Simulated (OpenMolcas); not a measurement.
# Mn³⁺ among point charges: CASSCF and CASPT2 levels and susceptibility

How does a field of 6 point charges split the states of Mn³⁺, and what χT follows?

The numbers are computed with OpenMolcas 26.06 (state-averaged CASSCF and CASPT2, spin-orbit coupling by RASSI with atomic mean-field integrals), except any that are marked as measured or tabulated.

### Step 1. The atom as given

```
Species                           : Mn³⁺ (manganese, Z = 25, 22 electrons)
Basis                             : ANO-RCC-VDZP [5s4p2d1f], 34 functions
Scalar Hamiltonian                : DKH2, point nucleus
Inactive shells                   : 1s 2s 2p 3s 3p
Active space                      : 4 electrons in 5 orbitals (3d)
Some configurations of this space : 3d4
Orbitals                          : optimised for each spin and parity, averaged over all roots
```

The outer shells:

3d4
```
3d [↑ ][↑ ][↑ ][↑ ][  ]
```

The ion sits among 6 point charges of -1 e arranged as a trigonal antiprism (D3d), 1.83 Å from the ion, with a polar angle of 64.6° against the regular 54.74°.

Each step is its own input file, run in one work folder so that later steps find the files of earlier ones. Labels, J, g values, rates, χT and fits are worked out afterwards by a script from the matrices that RASSI stores. The input lists half of the charges; inversion (Group=XYZ) makes the rest.

### Step 2. GATEWAY and SEWARD: basis and integrals

The input, a.inp:

```
&GATEWAY
Coord
1

Mn 0.0 0.0 0.0
Basis=ANO-RCC-VDZP
Group=XYZ
NoMove
AngMom=0.0 0.0 0.0
AMFI
XField
3 Angstrom 0
0.000000 1.652939 0.785297 -1.000000
1.431488 -0.826470 0.785297 -1.000000
1.431488 0.826470 -0.785297 -1.000000
&SEWARD
```

Command:

```console
> OMP_NUM_THREADS=1 MOLCAS_MEM=1689 MOLCAS_PROJECT=a pymolcas a.inp > a.log
```

What it wrote:

```text
Basis set label: MN.ANO-RCC...5S4P2D1F.

      Electronic valence basis set:
      ------------------
      Associated Effective Charge  25.000000 au
      Associated Actual Charge     25.000000 au
      Nuclear Model: Point charge

      Shell  nPrim  nBasis  Cartesian Spherical Contaminant
         s      21       5        X
         p      15       4        X
         d      10       2                 X
         f       6       1                 X
                  Relativistic Douglas-Kroll-Hess integrals:
                    - DKH order of Hamiltonian: 2
                    - DKH order of Properties : 0
                  Atomic mean-field integrals
```

### Step 3. Reference wave functions, quintets of even parity, 5 roots

The input, a.inp:

```
&RASSCF
FileOrb=start.orb
Symmetry=1
Spin=5
nActEl=4 0 0
Inactive=3 6
Ras2=5 0
CIRoot=5 5 1
SDav=5
CIMx=300
Iter=120 100
PrWF=0.3
OrbListing=Nothing
MaxOrb=0
>>> COPY $Project.JobIph JOB001
```

start.orb holds the contracted functions of the basis, ordered by shell, or the orbitals of the step before.

What it wrote (excerpt; [...] marks lines left out):

```text
[...]
      Number of active orbitals                  5
[...]
      Spin quantum number                      2.0
[...]
      Active orbitals                            5   0
[...]
      Number of CSFs                             5
      Number of root(s) required                 5
[...]
      Convergence after  8 iterations
[...]
      Natural orbitals and occupation numbers for root  1
      sym 1:  -0.000000   1.000000   1.000000   1.000000   1.000000
      Natural orbitals and occupation numbers for root  2
      sym 1:  -0.000000   1.000000   1.000000   1.000000   1.000000
      Natural orbitals and occupation numbers for root  3
      sym 1:   1.000000  -0.000000   1.000000   1.000000   1.000000
::    RASSCF root number  1 Total energy:  -1160.62477963
::    RASSCF root number  2 Total energy:  -1160.62477960
::    RASSCF root number  3 Total energy:  -1160.60509740
::    RASSCF root number  4 Total energy:  -1160.60509739
::    RASSCF root number  5 Total energy:  -1160.59638210
```

### Step 4. CASSCF: triplets of even parity, 45 roots

The input, a.inp:

```
&RASSCF
FileOrb=start.orb
Symmetry=1
Spin=3
nActEl=4 0 0
Inactive=3 6
Ras2=5 0
CIRoot=45 45 1
SDav=45
CIMx=300
Iter=120 100
PrWF=0.3
OrbListing=Nothing
MaxOrb=0
>>> COPY $Project.JobIph JOB002
```

Command:

```console
> OMP_NUM_THREADS=1 MOLCAS_MEM=1689 MOLCAS_PROJECT=a pymolcas a.inp > a.log
```

What it wrote (excerpt; [...] marks lines left out):

```text
[...]
      Number of active orbitals                  5
[...]
      Spin quantum number                      1.0
[...]
      Active orbitals                            5   0
[...]
      Number of CSFs                            45
      Number of root(s) required                45
[...]
      Convergence after  7 iterations
[...]
      Natural orbitals and occupation numbers for root  1
      sym 1:   1.000472   0.200773   1.597510   1.000472   0.200774
      Natural orbitals and occupation numbers for root  2
      sym 1:   0.189928   1.449157   0.982288   0.990103   0.388523
      Natural orbitals and occupation numbers for root  3
      sym 1:   0.986051   1.449200   0.988587   0.378947   0.197215
::    RASSCF root number  1 Total energy:  -1160.52236901
::    RASSCF root number  2 Total energy:  -1160.51909458
::    RASSCF root number  3 Total energy:  -1160.51909458
[...]
::    RASSCF root number 27 Total energy:  -1160.47197284
::    RASSCF root number 28 Total energy:  -1160.46841250
::    RASSCF root number 29 Total energy:  -1160.46784417
::    RASSCF root number 30 Total energy:  -1160.46784416
```

### Step 5. Reference wave functions, singlets of even parity, 50 roots

The input, a.inp:

```
&RASSCF
FileOrb=start.orb
Symmetry=1
Spin=1
nActEl=4 0 0
Inactive=3 6
Ras2=5 0
CIRoot=50 50 1
SDav=50
CIMx=300
Iter=120 100
PrWF=0.3
OrbListing=Nothing
MaxOrb=0
>>> COPY $Project.JobIph JOB003
```

What it wrote (excerpt; [...] marks lines left out):

```text
[...]
      Number of active orbitals                  5
[...]
      Spin quantum number                      0.0
[...]
      Active orbitals                            5   0
[...]
      Number of CSFs                            50
      Number of root(s) required                50
[...]
      Convergence after  7 iterations
[...]
      Natural orbitals and occupation numbers for root  1
      sym 1:   0.223871   1.490628   0.571002   0.223873   1.490625
      Natural orbitals and occupation numbers for root  2
      sym 1:   0.205125   1.541432   0.908425   0.267264   1.077753
      Natural orbitals and occupation numbers for root  3
      sym 1:   0.186510   1.078651   0.286117   0.909675   1.539046
::    RASSCF root number  1 Total energy:  -1160.46865867
::    RASSCF root number  2 Total energy:  -1160.46808484
::    RASSCF root number  3 Total energy:  -1160.46808482
[...]
::    RASSCF root number 27 Total energy:  -1160.39838622
::    RASSCF root number 28 Total energy:  -1160.39784909
::    RASSCF root number 29 Total energy:  -1160.38111071
::    RASSCF root number 30 Total energy:  -1160.37479167
```

### Step 6. State interaction with spin-orbit coupling

The input, a.inp:

```
&RASSI
NrOfJobIphs=3 5 45 50
1 2 3 4 5
1 2 3 4 5 6 7 8 9 10 11 12 13 14 15 16 17 18 19 20 21 22 23 24 25 26 27
28 29 30 31 32 33 34 35 36 37 38 39 40 41 42 43 44 45
1 2 3 4 5 6 7 8 9 10 11 12 13 14 15 16 17 18 19 20 21 22 23 24 25 26 27
28 29 30 31 32 33 34 35 36 37 38 39 40 41 42 43 44 45 46 47 48 49 50
IphNames
JOB001
JOB002
JOB003
EJob
SpinOrbit
DIPRint=1.0
SOCoupling=1000.0
Subsets=2
Property=9
'ANGMOM' 1 'ANGMOM' 2 'ANGMOM' 3 'MLTPL  1' 1 'MLTPL  1' 2 'MLTPL  1' 3
'AMFI' 1 'AMFI' 2 'AMFI' 3
SOProperty=3
'ANGMOM' 1 'ANGMOM' 2 'ANGMOM' 3
```

What it wrote (excerpt; [...] marks lines left out):

```text
SPIN-FREE ENERGIES:
  (Shifted by EMIN (a.u.) =      -1160.6247796310)
 SF State       Relative EMIN(au)   Rel lowest level(eV)    D:o, cm**(-1)      L_eff
     1             0.0000000000        0.0000000000              0.0000         2.0
     2             0.0000000309        0.0000008408              0.0068         2.0
     3             0.0196822349        0.5355808962           4319.7512         2.0
     4             0.0196822405        0.5355810497           4319.7525         2.0
     5             0.0283975328        0.7727362338           6232.5380         2.0
     6             0.1024106252        2.7867350774          22476.5342         4.6
     7             0.1056850521        2.8758367728          23195.1878         4.7
     8             0.1056850547        2.8758368447          23195.1884         4.7
     9             0.1115120548        3.0343975930          24474.0671         4.9
    10             0.1115120677        3.0343979451          24474.0699         4.9
[...]
Eigenvalues of complex Hamiltonian:
   -----------------------------------
  (Shifted by EMIN (a.u.) =      -1160.6247796310)
 SO State       Relative EMIN(au)   Rel lowest level(eV)    D:o, cm**(-1)     J-value
     1            -0.0016953990        0.0000000000              0.0000         1.5
     2            -0.0016944730        0.0000251975              0.2032         1.5
     3            -0.0009105272        0.0213574502            172.2595         2.1
     4            -0.0009105269        0.0213574578            172.2595         2.1
     5            -0.0001321754        0.0425374804            343.0879         2.3
     6            -0.0001321447        0.0425383163            343.0947         2.3
     7             0.0006275245        0.0632099685            509.8228         2.2
     8             0.0006486416        0.0637845949            514.4575         2.2
     9             0.0013974756        0.0841614062            678.8075         1.6
    10             0.0013974756        0.0841614062            678.8075         1.6
    11             0.0188720002        0.5596674450           4514.0224         1.9
[...]
```

These steps: 25 s of run time, 1 thread, shared host.

Spin-free states, with their symmetry labels:

| state | degeneracy | E (cm-1) | free-ion L (%) |
| --- | --- | --- | --- |
| 5E | 2 | 0 | D (100) |
| 5E | 2 | 4320 | D (100) |
| 5A1 | 1 | 6233 | D (100) |
| 3A2 | 1 | 22477 | H (74) |
| 3E | 2 | 23195 | H (82) |
| 3E | 2 | 24474 | H (90) |
| 3A1 | 1 | 24527 | H (65) |
| 3E | 2 | 25403 | H (59) |
| 3A2 | 1 | 25969 | H (82) |
| 3A2 | 1 | 26537 | P (58) |
| 3E | 2 | 26566 | H (68) |
| 3A2 | 1 | 28520 | F (89) |
| 3E | 2 | 28627 | H (37) |
| 3A1 | 1 | 29001 | F (72) |
| 3E | 2 | 30097 | F (58) |
| 3E | 2 | 31020 | G (34) |
| 3A1 | 1 | 31080 | G (82) |
| 3A2 | 1 | 32044 | F (72) |
| 3E | 2 | 32165 | G (61) |
| 3E | 2 | 33101 | G (60) |
| 3A2 | 1 | 33537 | G (67) |
| 1A1 | 1 | 34265 | I (86) |
| 3A1 | 1 | 34319 | G (80) |
| 1E | 2 | 34391 | I (85) |

With spin-orbit coupling:

| E (cm-1) | Degeneracy | Label | 2S+1 | g |
| --- | --- | --- | --- | --- |
| 0.0 | 1 | A1 | 5 |  |
| 0.2 | 1 | A2 | 5 |  |
| 172.3 | 2 | E | 5 | 0.00 0.00 0.52 |
| 343.1 | 2 | E | 5 | 0.00 0.00 3.41 |
| 509.8 | 1 | A1 | 5 |  |
| 514.5 | 1 | A2 | 5 |  |
| 678.8 | 2 | E | 5 | 0.00 0.00 11.24 |
| 4514 | 2 | E | 5 | 0.00 0.00 6.44 |
| 4538 | 1 | A1 | 5 |  |
| 4619 | 1 | A2 | 5 |  |
| 4655 | 2 | E | 5 | 0.00 0.00 1.75 |
| 4729 | 2 | E | 5 | 0.00 0.00 5.50 |
| 4826 | 1 | A1 | 5 |  |
| 4826 | 1 | A2 | 5 |  |
| 6616 | 2 | E | 5 | 0.00 0.00 7.98 |
| 6646 | 2 | E | 5 | 0.00 0.00 3.99 |
| 6655 | 1 | A1 | 5 |  |
| 22778 | 2 | E | 3 | 0.00 0.00 2.89 |
| 22797 | 1 | A1 | 3 |  |
| 23471 | 2 | E | 3 | 0.00 0.00 2.40 |
| 23506 | 1 | A1 | 3 |  |
| 23537 | 2 | E | 3 | 0.00 0.00 0.38 |
| 23547 | 1 | A2 | 3 |  |
| 24774 | 2 | E | 3 | 0.00 0.00 1.36 |

The table of states holds 24 of 67 computed; the rest, higher up, is left out. Principal g values are given for doublets only; a zero marks a field direction without first-order Zeeman splitting.

Powder χT (cm³ K/mol): 0.64 at 2 K, 0.66 at 5 K, 0.70 at 10 K, 0.78 at 20 K, 1.01 at 50 K, 1.32 at 100 K, 1.57 at 150 K, 1.78 at 200 K, 1.95 at 250 K, 2.11 at 300 K.

(Part 1 of 2 ends here.)

Timing: of two timed runs behind this, the shorter took 5.3 s of wall time and the longer 25 s, on one thread (processor not recorded).
